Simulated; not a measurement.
# GeSb2Te4: structure and electronic properties, part 2 of 4

This session takes GeSb2Te4 and sets out to find the equilibrium cell, see whether it has a gap, which orbitals make up the states near it and how charge is shared and compare with the cell as listed.

DFT PBE, scalar-relativistic, plane waves, PAW.

## Step 3: Full relaxation

File input.yaml:

```yaml
crystal:
  lattice:
    - [-3.059575, 3.059575, 6.051415]
    - [3.059575, -3.059575, 6.051415]
    - [3.059575, 3.059575, -6.051415]
  atoms:
    - { symbol: Ge, position: [0.0, 0.0, 0.0] }
    - { symbol: Sb, position: [0.5, 0.5, 0.0] }
    - { symbol: Sb, position: [0.25, 0.75, 0.5] }
    - { symbol: Te, position: [0.50162, 0.00162, 0.5] }
    - { symbol: Te, position: [0.248162, 0.248162, 0.0] }
    - { symbol: Te, position: [0.99838, 0.49838, 0.5] }
    - { symbol: Te, position: [0.751838, 0.751838, 0.0] }
basis:
  ecutwfc: 420
kpoints:
  mp_grid: { grid: [8, 8, 8] }
hamiltonian:
  xc: pbe
scf:
  occupations: { method: gaussian, width: 0.1 }
output:
  forces: true
  stress: true
  eigenvalues: true
  write_density: true
  write_potential: true
  elf: true
  volumetric_format: npy
relax:
  adjacent_minimum: "off"
  f_tol: 0.005
  max_steps: 80
  cell: { stress_tol: 0.05 }
```

Started as:

```
$ dft run input.yaml --threads 2 --pin off --max-ram 5120MiB --backend cpu --events-out ev --progress --plain --runs-dir out
```

Standard output:

```text
Warning: RAYON_NUM_THREADS=2 ignored (pool sized by the plan → 2); use --threads N
Engine: dft, aarch64-unknown-linux-gnu
Pseudopotentials: kind: paw
Pseudopotential: Ge, paw, valence charge 14, recommended cutoff 420 eV (normal), Ge.paw
Pseudopotential: Sb, paw, valence charge 15, recommended cutoff 420 eV (normal), Sb.paw
Pseudopotential: Te, paw, valence charge 16, recommended cutoff 420 eV (normal), Te.paw
Functional definition: PBE
  parameter kappa = 0.804
  parameter beta = 0.06672455060314922
  exchange = pbe_x(kappa = kappa, mu = beta*pi^2/3)
  correlation = pbe_c(beta = beta)
Crystal: 7 atoms, lattice volume = 226.589 Å³
Basis set: ecut = 420 eV, 4437 PW (Γ), exchange–correlation on 100×100×100 points (8 copies of the dense FFT grid, shifted against one another)
Bands: 65, of which v1, the nominal top of the filled ones, is band 54 counted from 1 (53 counted from 0)
Symmetry: 8 space group operations
Space group: I-4m2 (ITA 119), of the structure as read, at distance tolerance 6.1e-5 Å
k-points: 59 of 512 (time reversal used)
Non-local potential: Ge, projectors of the file, l = 0: 2, l = 1: 2, l = 2: 3, l = 3: 1
Non-local potential: Sb, projectors of the file, l = 0: 2, l = 1: 2, l = 2: 2, l = 3: 2
Non-local potential: Te, projectors of the file, l = 0: 2, l = 1: 2, l = 2: 2, l = 3: 2
PAW form: soft (Blöchl's): semilocal exchange-correlation on the pseudo side does not see the compensation charge
PAW one-centre angular grid: Ge, 590 points (default); XC on 64 Gauss nodes
PAW one-centre angular grid: Sb, 590 points (default); XC on 64 Gauss nodes
PAW one-centre angular grid: Te, 590 points (default); XC on 64 Gauss nodes
Initial density: superposition of atomic densities (neutral atoms: chi_scale 0, normalization atom), corrected by the library's trained network
Initial wavefunctions: pseudopotential atomic-orbital guess
Functional: x = pbe(κ = 0.804, μ = 0.2195149727645171), c = pbe(β = 0.06672455060314922)
SCF iter   1: F=—  HF=-45183.848501 eV  |F-HF|=—  |Δ(HF+E_count)|=         —  Δρ=1.69e-3  dr2=1.69e-2  ethr=1.77e-3  ⟨swp⟩=8.3  Hψ=15654  notcnv=0  defer=13
preconditioner: auto → Kerker (q_TF=auto, 2.411 Å⁻¹)  [metal: Δε(μ)=0.022 eV  Ē_g=8.237 eV  σ=0.100 eV  W_gap=0.12  n_scr=60 (ndim 8)  ℏωp=15.2 eV  f_vac=0.044  D(μ)=1.28/eV (n_scr^D=0)]
SCF iter   2: F=—  HF=-45183.843429 eV  |F-HF|=—  |Δ(HF+E_count)|=   5.07e-3  Δρ=9.47e-4  dr2=4.93e-3  ethr=1.57e-5  ⟨swp⟩=3.0  Hψ=8581  notcnv=0  defer=15
preconditioner: auto → LDOS  [metal: Δε(μ)=0.032 eV  Ē_g=8.234 eV  σ=0.100 eV  W_gap=0.18  n_scr=60 (ndim 8)  ℏωp=15.2 eV  f_vac=0.044  D(μ)=1.36/eV (n_scr^D=2)  β→1.0]
SCF iter   3: F=—  HF=-45183.843841 eV  |F-HF|=—  |Δ(HF+E_count)|=   4.12e-4  Δρ=6.90e-4  dr2=1.14e-3  ethr=4.56e-6  ⟨swp⟩=2.2  Hψ=6627  notcnv=0  defer=15
SCF iter   4: F=—  HF=-45183.843121 eV  |F-HF|=—  |Δ(HF+E_count)|=   7.19e-4  Δρ=1.44e-4  dr2=4.81e-5  ethr=1.06e-6  ⟨swp⟩=2.0  Hψ=6793  notcnv=0  defer=15
SCF iter   5: F=—  HF=-45183.843092 eV  |F-HF|=—  |Δ(HF+E_count)|=   2.95e-5  Δρ=3.96e-5  dr2=6.17e-6  ethr=4.46e-8  ⟨swp⟩=2.0  Hψ=6800  notcnv=0  defer=15
SCF iter   6: F=—  HF=-45183.843090 eV  |F-HF|=—  |Δ(HF+E_count)|=   1.71e-6  Δρ=1.55e-5  dr2=7.63e-7  ethr=5.71e-9  ⟨swp⟩=2.0  Hψ=6797  notcnv=0  defer=15
SCF iter   7: F=-45183.843090 eV  HF=-45183.843090 eV  |F-HF|=7.36e-8  |Δ(HF+E_count)|=   2.72e-7  Δρ=5.52e-6  dr2=7.65e-8  ethr=9.26e-11  ⟨swp⟩=13.9  Hψ=31177  notcnv=0
SCF 1 converged in 7 iterations: F = -45183.843090 eV  dr2 = 7.65e-8
relax step   1: F+E_penalty+E_count = -45183.84308973 eV  Δ(F+E_penalty+E_count) = +0.000e0 eV  max|allowed force component| = 1.250e-1 eV/Å  Δτ_max = 0.0000 Å  P = +0.249 GPa  Ω = 226.589 Å³  (7 SCF iters, dr2 threshold 1.00e-7 eV, accepted)
Crystal: 7 atoms, lattice volume = 227.709 Å³
Basis set: ecut = 420 eV, 4469 PW (Γ), exchange–correlation on 100×100×100 points (8 copies of the dense FFT grid, shifted against one another)
Initial density: handed on by an earlier stage of this run
Initial wavefunctions: those handed on with the density
iter 1 solved again at ethr=1.94e-6 eV; its pass at ethr=3.10e-3 eV (dr2=2.10e-3 eV) is discarded
SCF iter   1: F=—  HF=-45183.845972 eV  |F-HF|=—  |Δ(HF+E_count)|=         —  Δρ=8.10e-4  dr2=1.92e-3  ethr=1.94e-6  ⟨swp⟩=3.0  Hψ=18645  notcnv=0
preconditioner: auto → LDOS  [metal: Δε(μ)=0.032 eV  Ē_g=8.188 eV  σ=0.100 eV  W_gap=0.18  n_scr=60 (ndim 8)  ℏωp=15.2 eV  f_vac=0.040  D(μ)=1.50/eV (n_scr^D=2)  β→1.0]
SCF iter   2: F=—  HF=-45183.845997 eV  |F-HF|=—  |Δ(HF+E_count)|=   2.52e-5  Δρ=3.73e-4  dr2=1.07e-3  ethr=1.78e-6  ⟨swp⟩=2.0  Hψ=7022  notcnv=0
SCF iter   3: F=—  HF=-45183.845733 eV  |F-HF|=—  |Δ(HF+E_count)|=   2.64e-4  Δρ=1.19e-4  dr2=7.67e-5  ethr=9.91e-7  ⟨swp⟩=2.0  Hψ=6436  notcnv=0
SCF iter   4: F=—  HF=-45183.845705 eV  |F-HF|=—  |Δ(HF+E_count)|=   2.83e-5  Δρ=2.44e-5  dr2=1.64e-6  ethr=7.11e-8  ⟨swp⟩=2.0  Hψ=6439  notcnv=0
SCF iter   5: F=-45183.845705 eV  HF=-45183.845705 eV  |F-HF|=1.00e-8  |Δ(HF+E_count)|=   9.79e-8  Δρ=4.88e-6  dr2=4.57e-8  ethr=6.48e-10  ⟨swp⟩=13.2  Hψ=29077  notcnv=0
SCF 2 converged in 5 iterations: F = -45183.845705 eV  dr2 = 4.57e-8
relax step   2: F+E_penalty+E_count = -45183.84570480 eV  Δ(F+E_penalty+E_count) = -2.615e-3 eV  max|allowed force component| = 1.102e-1 eV/Å  Δτ_max = 0.0436 Å  P = -0.264 GPa  Ω = 227.709 Å³  energy of the carried Pulay correction = -1.828e-4 eV  (5 SCF iters, dr2 threshold 7.00e-7 eV, accepted)
Crystal: 7 atoms, lattice volume = 226.911 Å³
iter 1 solved again at ethr=2.59e-7 eV; its pass at ethr=3.10e-3 eV (dr2=2.80e-4 eV) is discarded
SCF iter   1: F=—  HF=-45183.850020 eV  |F-HF|=—  |Δ(HF+E_count)|=         —  Δρ=3.14e-4  dr2=2.27e-4  ethr=2.59e-7  ⟨swp⟩=3.0  Hψ=18525  notcnv=0
preconditioner: auto → LDOS  [metal: Δε(μ)=0.016 eV  Ē_g=8.213 eV  σ=0.100 eV  W_gap=0.09  n_scr=60 (ndim 8)  ℏωp=15.2 eV  f_vac=0.041  D(μ)=1.52/eV (n_scr^D=2)  β→1.0]
SCF iter   2: F=—  HF=-45183.850006 eV  |F-HF|=—  |Δ(HF+E_count)|=   1.43e-5  Δρ=1.08e-4  dr2=5.16e-5  ethr=2.11e-7  ⟨swp⟩=2.0  Hψ=7025  notcnv=0
SCF iter   3: F=—  HF=-45183.849992 eV  |F-HF|=—  |Δ(HF+E_count)|=   1.43e-5  Δρ=3.45e-5  dr2=5.33e-6  ethr=4.78e-8  ⟨swp⟩=2.0  Hψ=7025  notcnv=0
SCF iter   4: F=-45183.849990 eV  HF=-45183.849990 eV  |F-HF|=1.33e-7  |Δ(HF+E_count)|=   1.38e-6  Δρ=7.25e-6  dr2=1.86e-7  ethr=6.48e-10  ⟨swp⟩=10.4  Hψ=31121  notcnv=0
SCF 3 converged in 4 iterations: F = -45183.849990 eV  dr2 = 1.86e-7
relax step   3: F+E_penalty+E_count = -45183.84999008 eV  Δ(F+E_penalty+E_count) = -4.285e-3 eV  max|allowed force component| = 7.278e-3 eV/Å  Δτ_max = 0.0188 Å  P = -0.001 GPa  Ω = 226.911 Å³  energy of the carried Pulay correction = -5.268e-5 eV  (4 SCF iters, dr2 threshold 7.00e-7 eV, accepted)
Crystal: 7 atoms, lattice volume = 226.951 Å³
iter 1 solved again at ethr=4.63e-9 eV; its pass at ethr=3.10e-3 eV (dr2=5.00e-6 eV) is discarded
SCF iter   1: F=—  HF=-45183.850004 eV  |F-HF|=—  |Δ(HF+E_count)|=         —  Δρ=3.98e-5  dr2=4.82e-6  ethr=4.63e-9  ⟨swp⟩=3.0  Hψ=17228  notcnv=0
preconditioner: auto → LDOS  [metal: Δε(μ)=0.016 eV  Ē_g=8.214 eV  σ=0.100 eV  W_gap=0.09  n_scr=60 (ndim 8)  ℏωp=15.2 eV  f_vac=0.041  D(μ)=1.51/eV (n_scr^D=2)  β→1.0]
SCF iter   2: F=—  HF=-45183.850003 eV  |F-HF|=—  |Δ(HF+E_count)|=   1.20e-6  Δρ=1.76e-5  dr2=2.16e-6  ethr=4.46e-9  ⟨swp⟩=2.0  Hψ=7027  notcnv=0
SCF iter   3: F=—  HF=-45183.850002 eV  |F-HF|=—  |Δ(HF+E_count)|=   5.84e-7  Δρ=4.60e-6  dr2=1.09e-7  ethr=2.00e-9  ⟨swp⟩=2.0  Hψ=7027  notcnv=0
SCF iter   4: F=—  HF=-45183.850002 eV  |F-HF|=—  |Δ(HF+E_count)|=   2.36e-8  Δρ=1.39e-6  dr2=6.47e-9  ethr=1.01e-10  ⟨swp⟩=2.0  Hψ=6445  notcnv=0
SCF iter   5: F=-45183.850002 eV  HF=-45183.850002 eV  |F-HF|=3.64e-11  |Δ(HF+E_count)|=   1.38e-9  Δρ=2.17e-7  dr2=8.96e-11  ethr=3.07e-12  ⟨swp⟩=9.1  Hψ=21817  notcnv=0
SCF 4 converged in 5 iterations: F = -45183.850002 eV  dr2 = 8.96e-11
relax step   4: F+E_penalty+E_count = -45183.85000242 eV  Δ(F+E_penalty+E_count) = -1.234e-5 eV  max|allowed force component| = 9.077e-4 eV/Å  Δτ_max = 0.0023 Å  P = +0.004 GPa  Ω = 226.951 Å³  energy of the carried Pulay correction = -5.916e-5 eV  (5 SCF iters, dr2 threshold 3.31e-9 eV, accepted)
Initial wavefunctions: pseudopotential atomic-orbital guess (no wavefunctions were taken with the density)
iter 1 solved again at ethr=2.57e-7 eV; its pass at ethr=3.10e-3 eV (dr2=2.77e-4 eV) is discarded
SCF iter   1: F=—  HF=-45183.849892 eV  |F-HF|=—  |Δ(HF+E_count)|=         —  Δρ=5.89e-5  dr2=1.66e-7  ethr=2.57e-7  ⟨swp⟩=4.0  Hψ=25555  notcnv=0
eigensolver tolerance schedule: the retry pair's looser diagonalisation over-reported the residual by 1671.10 of it (diagonalisation noise at 0.16 of the residual, at the tolerance the schedule requests for it); recorded, not acted on — ethr = c·dr2/N_el stays at c = 1.0e-1
preconditioner: auto → LDOS  [metal: Δε(μ)=0.016 eV  Ē_g=8.214 eV  σ=0.100 eV  W_gap=0.09  n_scr=60 (ndim 8)  ℏωp=15.2 eV  f_vac=0.041  D(μ)=1.50/eV (n_scr^D=2)  β→1.0]
SCF iter   2: F=—  HF=-45183.850063 eV  |F-HF|=—  |Δ(HF+E_count)|=   1.70e-4  Δρ=1.48e-6  dr2=7.20e-9  ethr=1.54e-10  ⟨swp⟩=3.0  Hψ=8035  notcnv=0
SCF iter   3: F=—  HF=-45183.850063 eV  |F-HF|=—  |Δ(HF+E_count)|=   5.38e-9  Δρ=9.27e-7  dr2=4.32e-9  ethr=6.67e-12  ⟨swp⟩=2.1  Hψ=7041  notcnv=0
SCF iter   4: F=—  HF=-45183.850063 eV  |F-HF|=—  |Δ(HF+E_count)|=   1.10e-9  Δρ=3.35e-7  dr2=3.90e-10  ethr=4.00e-12  ⟨swp⟩=2.0  Hψ=5231  notcnv=0
SCF iter   5: F=-45183.850063 eV  HF=-45183.850063 eV  |F-HF|=5.09e-11  |Δ(HF+E_count)|=  7.28e-11  Δρ=1.03e-7  dr2=4.90e-11  ethr=1.00e-12  ⟨swp⟩=9.7  Hψ=21612  notcnv=0
SCF 5 converged in 5 iterations: F = -45183.850063 eV  dr2 = 4.90e-11
relax step   5: F+E_penalty+E_count = -45183.85006255 eV  Δ(F+E_penalty+E_count) = -6.013e-5 eV  max|allowed force component| = 9.022e-4 eV/Å  Δτ_max = 0.0000 Å  P = +0.004 GPa  Ω = 226.951 Å³  stress off target by 4.99e-3 GPa  SCF on the basis re-selected at this cell (its energy is not comparable with the rows above)  (5 SCF iters)
basis re-selected at this cell: Δ(F+E_penalty+E_count) = -6.013e-5 eV, ΔP = -0.000 GPa vs the last step (what re-selecting the basis moved, of the pressure what is left beyond the Pulay correction that the steps carried, after the strain that the cell walked since its last selection, with what the two solves' SCF thresholds leave and, on support functions, any second-order correction that the steps lacked; it is no measure of the basis error at this ecutwfc). This SCF's stress stands 4.99e-3 GPa from its target on what of the cell is left free (relax.cell.stress_tol is 5.00e-2 GPa) and its largest allowed force component is 9.02e-4 eV/Å (relax.f_tol is 5.00e-3 eV/Å): within both
SCF converged after 5 iterations
Free energy (F): -45183.850063 eV
Harris-Foulkes:  -45183.850063 eV  (|F-HF|=5.09e-11)
Internal energy: -45183.842540 eV  (E = F + TS)
E sigma→0 (E₀):  -45183.846301 eV
Entropy (-TS):   -0.007523 eV (-1.075 meV/atom)
Fermi energy:    8.193205 eV
--- Per-component energies (eV) ---
  E_band       = -1606.780004
  E_kinetic    = 1240.674014
  E_local      = -11197.428196  (includes V_loc(G=0)·N_el)
  E_nonlocal   = -104.596421
  E_hartree    = 5966.505609
  E_xc         = -847.347779
  E_vxc        = -670.218031  (∫ρ·V_xc dr)
  E_paw        = -29812.586965  (= ΣΔE_a)
  E_vpaw       = -2808.222213  (= ΣTr[D̂ρ^β])
  E_aug_tail   = -0.000494  (compensation charges beyond the density's cutoff)
  E_ewald      = -10429.062307
  E_smearing   = -0.007523  (= −TS)
  E_closure    = 0.000000  (closes the sum)
  Σ components = -45183.850063   (vs F -45183.850063, Δ=0.00e0)
--- Forces (eV/Å), atoms counted from 1 ---
  atom   1  Ge    -0.00000000     0.00000000     0.00000000
  atom   2  Sb     0.00000000     0.00000000    -0.00000000
  atom   3  Sb    -0.00000000    -0.00000000     0.00000000
  atom   4  Te     0.00000000     0.00000000    -0.00043722
  atom   5  Te     0.00000000     0.00000000    -0.00090217
  atom   6  Te    -0.00000000     0.00000000     0.00043722
  atom   7  Te    -0.00000000     0.00000000     0.00090217
  max |Σ_I F_I| component: 3.04e-18 eV/Å
--- Stress (GPa, compression-positive) ---
        0.004989       0.000000      -0.000000
        0.000000       0.004989       0.000000
       -0.000000      -0.000000       0.001992
  P = ⅓ Tr σ = 0.0040 GPa (0.040 kbar)
--- Band table (eV; the first three rows and the last of 59) ---
  k-point 0: bands = ["-28.5982", "-28.5976", "-28.5856", "-28.5834", "-28.5554", "-28.5554", "-28.5069", "-28.5069", "-28.5069", "-28.5059", "-28.2082", "-28.2073", "-28.2017", "-28.2017", "-28.0695", "-28.0675", "-28.0382", "-28.0382", "-28.0068", "-28.0062", "-21.2499", "-21.2447", "-21.2392", "-21.2371", "-21.2371", "-21.1996", "-21.1977", "-21.1977", "-21.1938", "-21.1847", "-16.6363", "-16.6327", "-16.6205", "-16.6183", "-16.6183", "-4.5467", "-2.5292", "-2.4729", "-2.0928", "-0.5560", "0.0316", "2.2653", "3.0384", "3.2808", "3.2808", "3.8119", "3.8119", "5.3451", "5.3451", "6.6296", "7.3363", "7.7819", "7.7819", "8.0079", "8.8169", "10.3366", "11.1477", "11.8266", "11.8266", "13.2847", "13.2847", "13.4772", "13.5519", "13.5519", "13.6596"]
  k-point 1: bands = ["-28.5981", "-28.5975", "-28.5854", "-28.5836", "-28.5554", "-28.5553", "-28.5069", "-28.5069", "-28.5068", "-28.5059", "-28.2081", "-28.2073", "-28.2017", "-28.2016", "-28.0693", "-28.0676", "-28.0382", "-28.0382", "-28.0067", "-28.0062", "-21.2501", "-21.2447", "-21.2392", "-21.2371", "-21.2371", "-21.1997", "-21.1977", "-21.1977", "-21.1940", "-21.1847", "-16.6363", "-16.6328", "-16.6205", "-16.6183", "-16.6183", "-4.4473", "-2.5523", "-2.4684", "-2.1555", "-0.7587", "-0.2007", "1.8886", "3.1357", "3.5914", "3.6676", "4.0713", "4.1922", "5.4995", "5.6330", "6.4449", "6.9436", "7.8465", "7.9522", "7.9656", "8.7417", "10.3173", "11.1276", "11.2082", "11.5931", "12.6497", "12.8721", "13.0706", "13.1913", "13.4388", "13.4994"]
  k-point 2: bands = ["-28.5978", "-28.5975", "-28.5850", "-28.5840", "-28.5554", "-28.5553", "-28.5069", "-28.5068", "-28.5066", "-28.5060", "-28.2078", "-28.2073", "-28.2017", "-28.2016", "-28.0690", "-28.0680", "-28.0382", "-28.0381", "-28.0066", "-28.0063", "-21.2505", "-21.2448", "-21.2394", "-21.2371", "-21.2371", "-21.1999", "-21.1978", "-21.1978", "-21.1944", "-21.1848", "-16.6364", "-16.6328", "-16.6205", "-16.6183", "-16.6183", "-4.1551", "-2.7269", "-2.3428", "-2.2960", "-1.2179", "-0.6326", "1.1409", "3.4284", "4.4299", "4.6511", "4.7895", "5.0890", "5.9449", "5.9508", "5.9686", "6.7109", "7.8312", "7.9674", "8.0678", "8.5672", "9.8958", "9.9847", "10.2763", "11.1547", "11.5339", "11.5720", "11.7826", "12.8540", "13.1849", "13.6866"]
  k-point 58: bands = ["-28.5982", "-28.5976", "-28.5856", "-28.5834", "-28.5554", "-28.5554", "-28.5069", "-28.5069", "-28.5067", "-28.5060", "-28.2080", "-28.2075", "-28.2017", "-28.2017", "-28.0695", "-28.0675", "-28.0382", "-28.0382", "-28.0067", "-28.0063", "-21.2500", "-21.2446", "-21.2392", "-21.2371", "-21.2371", "-21.1996", "-21.1977", "-21.1977", "-21.1938", "-21.1847", "-16.6363", "-16.6327", "-16.6205", "-16.6183", "-16.6183", "-4.0125", "-3.5618", "-2.4295", "-2.4138", "0.4479", "0.6620", "1.4195", "2.8216", "2.8216", "4.5852", "4.5852", "4.6512", "5.0092", "5.3802", "5.3802", "6.0248", "7.3698", "7.5628", "7.5628", "9.7734", "11.2179", "11.2179", "11.4544", "11.6450", "12.0378", "12.0378", "12.6599", "12.7053", "12.7053", "13.5038"]
--- Relaxed structure (4 steps of the walk, 4 accepted, 1 SCFs on fresh bases) ---
  F+E_penalty+E_count = -45183.85006255 eV   max|allowed force component| = 9.022e-4 eV/Å   (the final SCF, on the basis selected at the relaxed cell)
  cell:  # Å, volume = 226.9510 Å³
    - [-3.0583613265412986, 3.0583613265412986, 6.065888576733032]
    - [3.0583613265412986, -3.0583613265412986, 6.065888576733032]
    - [3.0583613265412986, 3.0583613265412986, -6.065888576733032]
  atoms:
    - { symbol: Ge, position: [-4.054246604581911e-34, 6.0089436897907135e-34, 2.838263536471785e-35] }
    - { symbol: Sb, position: [0.49999999999999994, 0.49999999999999994, -9.835371232895154e-20] }
    - { symbol: Sb, position: [0.25, 0.7499999999999999, 0.5] }
    - { symbol: Te, position: [0.5034776082660217, 0.0034776082660217676, 0.5] }
    - { symbol: Te, position: [0.2461633355594707, 0.2461633355594707, 6.129788441293452e-20] }
    - { symbol: Te, position: [0.9965223917339783, 0.49652239173397805, 0.5] }
    - { symbol: Te, position: [0.7538366644405293, 0.7538366644405293, -2.580053090708353e-19] }
```

It took 3.6 min on 2 threads of Arm Neoverse V2, shared host; peak memory 0.95 GiB.

Step by step:

| step | E - E(step 1) (eV/cell) | largest force component (eV/Å) | pressure (GPa) | volume (Å³) |
| --- | --- | --- | --- | --- |
| 1 | 0.0000 | 0.1250 | 0.25 | 226.59 |
| 2 | -0.0026 | 0.1102 | -0.26 | 227.71 |
| 3 | -0.0069 | 0.0073 | 0.00 | 226.91 |
| 4 | -0.0069 | 0.0009 | 0.00 | 226.95 |
| 5 | -0.0070 | 0.0009 | 0.00 | 226.95 |

Step 1 is the start. Step 5 repeats the geometry before it on a plane-wave basis chosen anew for that cell, so its energy need not be comparable with the rows above.

Lengths and angles in the start's conventional setting:

|  | before | after | change |
| --- | --- | --- | --- |
| a (Å) | 6.119 | 6.117 | 0.0 % |
| b (Å) | 6.119 | 6.117 | 0.0 % |
| c (Å) | 12.103 | 12.132 | +0.2 % |
| volume (Å³/atom) | 32.37 | 32.42 | +0.2 % |
| shortest distance (Å) | 3.003 | 2.986 | -0.6 % |
| space group (0.01 Å) | I-4m2 | I-4m2 | same |

Forces and stress were held to the start's 8 operations: a distortion of lower symmetry was not tested.

Axes a, b and c in the maps are those of this run's conventional cell (a, b, c = 6.117, 6.117, 12.132 Å).

Density in a lattice plane of the grid's cell (edges 6.12 and 12.13 Å, at 0.000 of the third edge), which holds Ge and Sb and Te.

Ten even steps from '0' (0.01 e/Å³) to '9' (56.31 e/Å³):
```
000000000000
000000000000
000000000000
000000000000
210000000001
000000000000
000000000000
000000000000
000000000000
410001310001
000000000000
000000000000
000000000000
000000000000
210000300001
000000000000
000000000000
000000000000
000000000000
910001310001
```
Columns run along the first of these edges and rows up along the second, over one cell in 12 and 20 even steps from the bottom left corner. Atoms in the plane (fractional): Ge at (0.00, 0.00), Sb at (0.00, 0.50), Sb at (0.50, 0.25), Te at (0.50, 0.50), Te at (0.00, 0.25), Te at (0.50, 1.00), Te at (0.00, 0.75).

ELF in the same plane.

Ten even steps from ' ' (0.00) to '@' (0.80):
```
--++++++##++::++##++++++
++++::..**%%%%%%**..::++
####**..  --++--  ..**##
::++%%%%..      ..%%%%++
  ::##@@--      --@@##::
--++%%##..      ..##%%++
####++..  --++--  ..++##
++++--..**%%%%%%**..--++
..--++++##++::++##++++--
  ..==****......****==..
..--++++**++--++**++++--
++++--..==##%%##==..--++
##**--..::++++++::..--**
--++**====--::--====**++
  ..****==..  ..==****..
::==**====--::--====**==
####==..--++++++--..==##
++++::..++##%%##++..::++
--++++==##++--++##==++++
++::++**##......##**++::
```
Columns run along the first of these edges and rows up along the second, over one cell in 12 and 20 even steps from the bottom left corner. Atoms in the plane (fractional): Ge at (0.00, 0.00), Sb at (0.00, 0.50), Sb at (0.50, 0.25), Te at (0.50, 0.50), Te at (0.00, 0.25), Te at (0.50, 1.00), Te at (0.00, 0.75).

Both are smooth fields of the valence electrons: close to the nuclei they are not physical.

Maxima of ELF outside the ion cores: 0.81 beside Te, off the lines to its neighbours, 1.3 Å from Te; 0.66 on the Te–Sb line, 1.2 Å from Te; 0.63 on the Te–Ge line, 1.3 Å from Te.

[end of part 2 of 4]
